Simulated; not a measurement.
**Cu8O: a relaxation**

The task: find the equilibrium cell of Cu8O.

Method: DFT r2SCAN+U, scalar-relativistic, plane waves, PAW.

### Step 1. The structure to begin with

Symmetry: Cmmm, No. 65, orthorhombic system. Conventional cell: a = 6.176 Å, b = 6.319 Å, c = 5.437 Å, α = 90.00°, β = 90.00°, γ = 90.00°. Cu (site symmetry 2mm) has 11 Cu at 2.51 to 2.72 Å in its first shell of neighbours. Around Cu (site symmetry m) lie 1 O at 2.05 Å. O (site symmetry mmm) is surrounded by 6 Cu at 1.93 to 2.05 Å.

Coordinates:

```
CELL_PARAMETERS angstrom
3.08778 -3.15959 0.00000
3.08778 3.15959 0.00000
0.00000 0.00000 5.43658
ATOMIC_POSITIONS crystal
Cu 0.78791 0.78791 0.50000
Cu 0.21209 0.21209 0.50000
Cu 0.81180 0.81180 0.00000
Cu 0.18820 0.18820 0.00000
Cu 0.27584 0.72416 0.27284
Cu 0.27584 0.72416 0.72716
Cu 0.72416 0.27584 0.72716
Cu 0.72416 0.27584 0.27284
O 0.50000 0.50000 0.00000
```

The structure comes from the Materials Project (structure only).

### Step 2. Quick check of gap, pressure and forces

input.yaml reads:

```yaml
crystal:
  lattice:
    - [3.087784, -3.15959, 0.0]
    - [3.087784, 3.15959, 0.0]
    - [0.0, 0.0, 5.436576]
  atoms:
    - { symbol: Cu, position: [0.78791, 0.78791, 0.5], spin: 1.0 }
    - { symbol: Cu, position: [0.21209, 0.21209, 0.5], spin: 1.0 }
    - { symbol: Cu, position: [0.811801, 0.811801, 0.0], spin: 1.0 }
    - { symbol: Cu, position: [0.188199, 0.188199, 0.0], spin: 1.0 }
    - { symbol: Cu, position: [0.275838, 0.724162, 0.272837], spin: 1.0 }
    - { symbol: Cu, position: [0.275838, 0.724162, 0.727163], spin: 1.0 }
    - { symbol: Cu, position: [0.724162, 0.275838, 0.727163], spin: 1.0 }
    - { symbol: Cu, position: [0.724162, 0.275838, 0.272837], spin: 1.0 }
    - { symbol: O, position: [0.5, 0.5, 0.0] }
basis:
  ecutwfc: 500
kpoints:
  mp_grid: { grid: [4, 4, 4] }
hamiltonian:
  xc: r2scan
  hubbard: { sites: [{ species: Cu, l: d, u_eff: 4.0 }] }
scf:
  occupations: { method: gaussian, width: 0.1 }
  lower_state_search: "off"
output:
  forces: true
  stress: true
  eigenvalues: true
  populations: true
magnetization:
  spin_polarized: true
```

Launch:

```bash
dft run input.yaml --threads 2 --pin off --max-ram 5120MiB --backend cpu --events-out ev --progress --plain --runs-dir out
```

What it wrote:

```text
[... 63 lines left out ...]
SCF 1 converged in 23 iterations: F = -53613.417750 eV  dr2 = 2.28e-9
this state was not tested for a lower state beside it, because the mixer in use, unlike msr1, does not test its closes by its own steps (another_mixer; see scf.mixing.algorithm and scf.lower_state_search)
SCF converged after 23 iterations
Magnetization: -0.0000 μB (79.0000 up, 79.0000 down)
Absolute magnetization: 0.0000 μB (∫|ρ↑−ρ↓|, with the PAW one-centre terms)
Spin contamination: 0.0000 ħ² per cell (⟨S²⟩ above its minimum at these occupations)
Per-site moments (μB) at R_I (Å): [(-1.0801710662339139e-7, 1.0336400839449276), (-1.0801710667923851e-7, 1.0336400839449276), (3.154831711487163e-7, 0.7942886646617999), (3.154831708795313e-7, 0.7942886646618), (8.949065504577276e-8, 0.84604797496197), (8.94906551046176e-8, 0.84604797496197), (8.949065516095887e-8, 0.84604797496197), (8.949065522660172e-8, 0.84604797496197), (-1.3830136719507293e-7, 0.7942886646617999)]
Free energy (F): -53613.417750 eV
Harris-Foulkes:  -53613.417750 eV  (|F-HF|=5.02e-10)
Internal energy: -53613.409241 eV  (E = F + TS)
E sigma→0 (E₀):  -53613.413495 eV
Entropy (-TS):   -0.008509 eV (-0.945 meV/atom)
Fermi energy:    14.873837 eV
--- Per-component energies (eV) ---
  E_band       = -3338.600125
  E_kinetic    = 2580.509284
  E_local      = -34170.603197  (includes V_loc(G=0)·N_el)
  E_nonlocal   = 3276.637099
  E_hartree    = 15105.580745
  E_xc         = -735.093927
  E_vxc        = -1088.134521  (∫ρ·V_xc dr)
  E_hubbard    = 2.325202  (on-site DFT+U / exact-exchange correction)
  E_vhub       = -152.967813  (the Hubbard potential's part of the band-sum identity)
  E_paw        = -13641.947715  (= ΣΔE_a)
  E_vpaw       = -4071.549904  (= ΣTr[D̂ρ^β])
  E_aug_tail   = 0.002210  (compensation charges beyond the density's cutoff)
  E_vtau       = 76.356452  (kinetic-family band-sum trace: ∫τ·v_τ [+ j·A + Jᵃ·Aᵃ] dr)
  E_ewald      = -26028.378138
  E_core_change = -2.440805  (= ΣΔE_core)
  E_smearing   = -0.008509  (= −TS)
  E_closure    = -0.000000  (closes the sum)
  Σ components = -53613.417750   (vs F -53613.417750, Δ=0.00e0)
--- Forces (eV/Å), atoms counted from 1 ---
  atom   1  Cu     0.08720751     0.00000000     0.00000000
  atom   2  Cu    -0.08720751     0.00000000     0.00000000
  atom   3  Cu     0.28756244     0.00000000     0.00000000
  atom   4  Cu    -0.28756244     0.00000000     0.00000000
  atom   5  Cu     0.00000000     0.07605645     0.12581022
  atom   6  Cu     0.00000000     0.07605645    -0.12581022
  atom   7  Cu     0.00000000    -0.07605645    -0.12581022
  atom   8  Cu     0.00000000    -0.07605645     0.12581022
  atom   9  O     -0.00000000     0.00000000     0.00000000
  max |Σ_I F_I| component: 5.55e-17 eV/Å
--- Stress (GPa, compression-positive) ---
       -1.152657       0.000000       0.000000
        0.000000      -1.142770       0.000000
        0.000000       0.000000      -2.182210
  P = ⅓ Tr σ = -1.4925 GPa (-14.925 kbar)
--- Band table (eV; the first three rows and the last of 42) ---
  k-point 0 ↑: bands = ["-100.6762", "-100.6684", "-100.5794", "-100.5792", "-100.5120", "-100.5064", "-100.5046", "-100.5025", "-56.5881", "-56.5257", "-56.5163", "-56.5123", "-56.5055", "-56.5022", "-56.4460", "-56.4424", "-56.4412", "-56.4316", "-56.4223", "-56.4199", "-56.3839", "-56.3815", "-56.3724", "-56.3671", "-56.3569", "-56.3527", "-56.3526", "-56.3476", "-56.3358", "-56.3273", "-56.3251", "-56.3248", "-6.0675", "6.8462", "7.4463", "7.5450", "7.5637", "9.1819", "9.3685", "9.3701", "9.5304", "9.5990", "9.7883", "9.8963", "9.9229", "10.0644", "10.1072", "10.2036", "10.3541", "10.4943", "10.5075", "10.5907", "10.6413", "10.6882", "10.8418", "10.9608", "11.0139", "11.0160", "11.0733", "11.0918", "11.0985", "11.2458", "11.4824", "11.4903", "11.5030", "11.6142", "11.6688", "11.7125", "11.7387", "11.7897", "11.8959", "11.9378", "12.0688", "12.0914", "12.5672", "12.8695", "13.3405", "13.6725", "14.8348", "15.4931", "17.2941", "17.9613", "19.1001", "20.9339", "21.0124", "21.7363", "22.0545", "22.2082", "22.7023", "23.4516", "23.5668", "24.3802", "25.7140", "26.2497", "27.8309", "28.0082", "28.3165", "28.4107", "29.6006", "30.0555"]
  k-point 1 ↑: bands = ["-100.6759", "-100.6682", "-100.5794", "-100.5789", "-100.5111", "-100.5062", "-100.5040", "-100.5032", "-56.5882", "-56.5249", "-56.5150", "-56.5120", "-56.5055", "-56.5022", "-56.4474", "-56.4427", "-56.4425", "-56.4324", "-56.4225", "-56.4200", "-56.3812", "-56.3805", "-56.3712", "-56.3669", "-56.3570", "-56.3533", "-56.3532", "-56.3470", "-56.3358", "-56.3277", "-56.3272", "-56.3263", "-6.0666", "6.7170", "7.5708", "7.6082", "7.9074", "9.2459", "9.2668", "9.4518", "9.5170", "9.6402", "9.6822", "9.9565", "10.0018", "10.0481", "10.0532", "10.1252", "10.4045", "10.4233", "10.4553", "10.6456", "10.6748", "10.7004", "10.7798", "10.8685", "10.9408", "10.9832", "10.9860", "11.1076", "11.1208", "11.1847", "11.3050", "11.3938", "11.4835", "11.5165", "11.6458", "11.7178", "11.7326", "11.7369", "11.8600", "11.8693", "11.9255", "12.0173", "12.1209", "13.1275", "13.2988", "13.5305", "15.5739", "15.9297", "18.1811", "18.8285", "18.9102", "19.4109", "20.0525", "20.9198", "21.3280", "23.3677", "23.4226", "24.5502", "24.7129", "24.8119", "25.8085", "26.0735", "26.5550", "27.8299", "27.8488", "27.9787", "28.5743", "30.0873"]
  k-point 2 ↑: bands = ["-100.6755", "-100.6679", "-100.5793", "-100.5785", "-100.5099", "-100.5060", "-100.5040", "-100.5034", "-56.5882", "-56.5242", "-56.5137", "-56.5118", "-56.5054", "-56.5022", "-56.4487", "-56.4442", "-56.4427", "-56.4333", "-56.4227", "-56.4202", "-56.3795", "-56.3781", "-56.3700", "-56.3667", "-56.3571", "-56.3541", "-56.3541", "-56.3465", "-56.3359", "-56.3295", "-56.3282", "-56.3277", "-6.0657", "6.6346", "7.6535", "7.7194", "8.6284", "8.6319", "9.3211", "9.4531", "9.5717", "9.6204", "9.6778", "9.9477", "9.9657", "10.0322", "10.2436", "10.3473", "10.3611", "10.3712", "10.4277", "10.4388", "10.4866", "10.6336", "10.7359", "10.7859", "10.9105", "10.9962", "11.0311", "11.0471", "11.0987", "11.2390", "11.2986", "11.3073", "11.3950", "11.4687", "11.5565", "11.5999", "11.6477", "11.7205", "11.7574", "11.7704", "11.8222", "12.1001", "12.5263", "12.6194", "13.2627", "13.2956", "16.8652", "17.2596", "17.6709", "18.4379", "18.7539", "19.4058", "19.6025", "20.8978", "21.5285", "22.2661", "23.2284", "23.9838", "26.0345", "26.6149", "26.7148", "26.7587", "26.9858", "27.3509", "27.8080", "27.8794", "28.2122", "28.6001"]
  k-point 20 ↓: bands = ["-100.6775", "-100.6685", "-100.5803", "-100.5786", "-100.5088", "-100.5086", "-100.5057", "-100.5055", "-56.5875", "-56.5243", "-56.5152", "-56.5143", "-56.5012", "-56.5007", "-56.4536", "-56.4528", "-56.4404", "-56.4299", "-56.4086", "-56.4071", "-56.3737", "-56.3704", "-56.3697", "-56.3695", "-56.3663", "-56.3633", "-56.3491", "-56.3459", "-56.3442", "-56.3334", "-56.3284", "-56.3280", "-6.0410", "7.4049", "7.4817", "7.7704", "9.1053", "9.1101", "9.2003", "9.3549", "9.5978", "9.8190", "9.8517", "9.9070", "10.0147", "10.1803", "10.1832", "10.2027", "10.3293", "10.3548", "10.5198", "10.5594", "10.5903", "10.6119", "10.7105", "10.7128", "10.8370", "10.8886", "10.8998", "10.9219", "11.1888", "11.2514", "11.4091", "11.5061", "11.6857", "11.6955", "11.8244", "11.8248", "11.8899", "11.8914", "11.9350", "11.9793", "12.0671", "12.0899", "12.2885", "12.3849", "13.2560", "13.2748", "13.3051", "13.5390", "15.4477", "16.6995", "17.0199", "18.1410", "23.5091", "23.9422", "24.5295", "24.9058", "25.0932", "25.3334", "26.0456", "27.7295", "27.9951", "28.0247", "28.3131", "28.4440", "28.4483", "28.5064", "29.2809", "29.8023"]
Occupation matrices written to <dir>
--- Löwdin populations: 9 sites ---
  site symbol       q [e]    m [muB]
     0     Cu     18.8071    -0.0000
     1     Cu     18.8071    -0.0000
     2     Cu     18.7169     0.0000
     3     Cu     18.7169     0.0000
     4     Cu     18.7221    -0.0000
     5     Cu     18.7221    -0.0000
     6     Cu     18.7221    -0.0000
     7     Cu     18.7221    -0.0000
     8      O      7.0845    -0.0000
  spilling = 0.006195 (of n_electrons = 158.000000)
```

It took 74 s on 2 threads of Arm Neoverse V2, shared host; peak memory 1 GiB.

Site by site:

```
atom  Löwdin electrons
 Cu1             18.81
 Cu2             18.81
 Cu3             18.72
 Cu4             18.72
 Cu5             18.72
 Cu6             18.72
 Cu7             18.72
 Cu8             18.72
  O9              7.08
```

The Löwdin counts miss 0.98 of the 158 electrons, which the atomic orbitals do not span, so they are no charges.

The probe gives pressure -1.5 GPa, largest force 0.29 eV/Å, gap on this mesh none (metal). By this gap the next run takes a mesh of 8×8×8.

(Part 1 of 2 ends here.)
